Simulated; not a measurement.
# HfZn2 (Fd-3m): comparison of functionals at one structure

How far apart do the functionals lie for HfZn2 (Fd-3m) at one structure? Aim: a comparison of functionals at one structure, for HfZn2 (Fd-3m), run from a script.

Program: an electronic-structure code through its Python package. The levels of theory stand in the script. These are calculated values, not measurements.

## Step 1: The structure

Symmetry: Fd-3m, No. 227, cubic system. Conventional cell: a = 7.320 Å, b = 7.320 Å, c = 7.320 Å, α = 90.00°, β = 90.00°, γ = 90.00°. Around Hf (site symmetry -43m) lie 12 Zn at 3.03 Å and 4 Hf at 3.17 Å. Around Zn (site symmetry -3m) lie 6 Zn at 2.59 Å and 6 Hf at 3.03 Å.

The script holds or builds the structure itself.

## Step 2: The code

hfzn2_xc.py reads:

```python
"""One structure of HfZn2 under several functionals."""

import dft as az
from ase import Atoms
from tabulate import tabulate


def main() -> None:
    atoms = Atoms(
        ["Hf", "Hf", "Zn", "Zn", "Zn", "Zn"],
        scaled_positions=[
            (0.0, 0.0, 0.0),
            (0.25, 0.25, 0.25),
            (0.625, 0.625, 0.625),
            (0.125, 0.625, 0.625),
            (0.625, 0.625, 0.125),
            (0.625, 0.125, 0.625),
        ],
        cell=[
            (0.0, 3.66, 3.66),
            (3.66, 0.0, 3.66),
            (3.66, 3.66, 0.0),
        ],
        pbc=True,
    )
    xtal = az.Crystal.from_ase(atoms)

    calculation = (
        xtal.calculation()
        .accuracy("low")
        .kpoints(7, 7, 7)
        .occupations(az.OccupationsMethod.GAUSSIAN, width=0.15)
        .initial_density(normalization="atom")
        .scf(tolerance=1e-05)
        .stress()
    )

    rows = []
    for value in ["pbesol", "lda", "blyp"]:
        r = calculation.functional(value).run().report
        rows.append((value, r["free_energy_ev"] / len(r["lattice"]["sites"]), r["n_iterations"], sum(r["stress_gpa"][i][i] for i in range(3)) / 3, r["n_kpoints"]))

    print(tabulate(rows, headers=["functional", "F/atom (eV)", "iterations", "P (GPa)", "k-points"], floatfmt=".4f", tablefmt="grid"))


if __name__ == "__main__":
    main()
```

## Step 3: What the engine is handed

The engine receives this input (first run):

```yaml
crystal:
  lattice:
    - [0.0, 3.66, 3.66]
    - [3.66, 0.0, 3.66]
    - [3.66, 3.66, 0.0]
  atoms:
    - { symbol: Hf, position: [0.0, 0.0, 0.0] }
    - { symbol: Hf, position: [0.25, 0.25, 0.25] }
    - { symbol: Zn, position: [0.625, 0.625, 0.625] }
    - { symbol: Zn, position: [0.125, 0.625, 0.625] }
    - { symbol: Zn, position: [0.625, 0.625, 0.125] }
    - { symbol: Zn, position: [0.625, 0.125, 0.625] }
accuracy: low
kpoints:
  mp_grid:
    grid: [7, 7, 7]
hamiltonian:
  xc: pbesol
scf:
  convergence:
    dr2_threshold: 1.0e-05
  occupations:
    method: gaussian
    width: 0.15
  initial_density:
    normalization: atom
output:
  stress: true
```

## Step 4: Running it

Launch:

```sh
$ python hfzn2_xc.py
```

The log of the run:

```text
DeckWarning: basis.ecutwfc = 420 eV, auto-derived from the records' recommended cutoffs: set by Hf (normal level)
DeckWarning: output.stress: scf.convergence.dr2_threshold = 1e-5 eV is looser than the 6e-10 eV advised for a printed stress (1e-10 eV for each atom of the cell: 6). What an SCF threshold leaves in a stress goes as its square root, and in the free energy as [...]
+--------------+---------------+--------------+-----------+------------+
| functional   |   F/atom (eV) |   iterations |   P (GPa) |   k-points |
+==============+===============+==============+===========+============+
| pbesol       |    -7386.8510 |            8 |   -4.1196 |         20 |
+--------------+---------------+--------------+-----------+------------+
| lda          |    -7323.3540 |            8 |   -8.4121 |         20 |
+--------------+---------------+--------------+-----------+------------+
| blyp         |    -7467.4209 |            8 |    6.2528 |         20 |
+--------------+---------------+--------------+-----------+------------+
```

(Warnings from the package without file and line, shortened.)

It took 19 s on 1 thread of Arm Neoverse V2, shared host; peak memory 0.49 GiB.

## Step 5: What changed from run to run

The engine's inputs for the other runs:

Run 2, against run 1:

```diff
@@ -18 +18 @@
-  xc: pbesol
+  xc: lda
```

Run 3, against run 1:

```diff
@@ -18 +18 @@
-  xc: pbesol
+  xc: blyp
```

## Step 6: The runs side by side

One row for each of the 3 runs:

```tsv
run	functional	energy (eV/atom)	pressure (GPa)	SCF cycles	CPU time (s)
1	pbesol	-7386.8510	-4.12	8	6.1
2	lda	-7323.3540	-8.41	8	6
3	blyp	-7467.4209	6.25	8	6.2
```

Energies are free energies F = E - TS of the smeared occupations. Totals hang on method, basis and potentials, so only like runs compare.

## Step 7: Summary of results

```
             quantity                         value
        runs compared                             3
pressure at this cell  -8.4 (lda) to 6.3 GPa (blyp)
```

**Reading.** From lowest to highest: LDA (-8.4 GPa), PBEsol (-4.1 GPa) and BLYP (6.3 GPa). At a fixed cell a lower pressure usually means a smaller equilibrium volume, so LDA prefers the smallest cell and BLYP the largest. Caveats:
- The run is spin-unpolarised.
- For a metal this k-point mesh is coarse: on a finer one energies can move by several to tens of meV an atom and pressures by half a GPa or more, differences at one mesh by less.
- The free energy holds a sizeable smearing term, which stands for no physical temperature.
- Pressure is positive in compression.
- Spin-orbit coupling, which matters for elements this heavy, is left out.
- Total energies of different functionals can't be compared; pressures, moments and gaps at this one structure can.
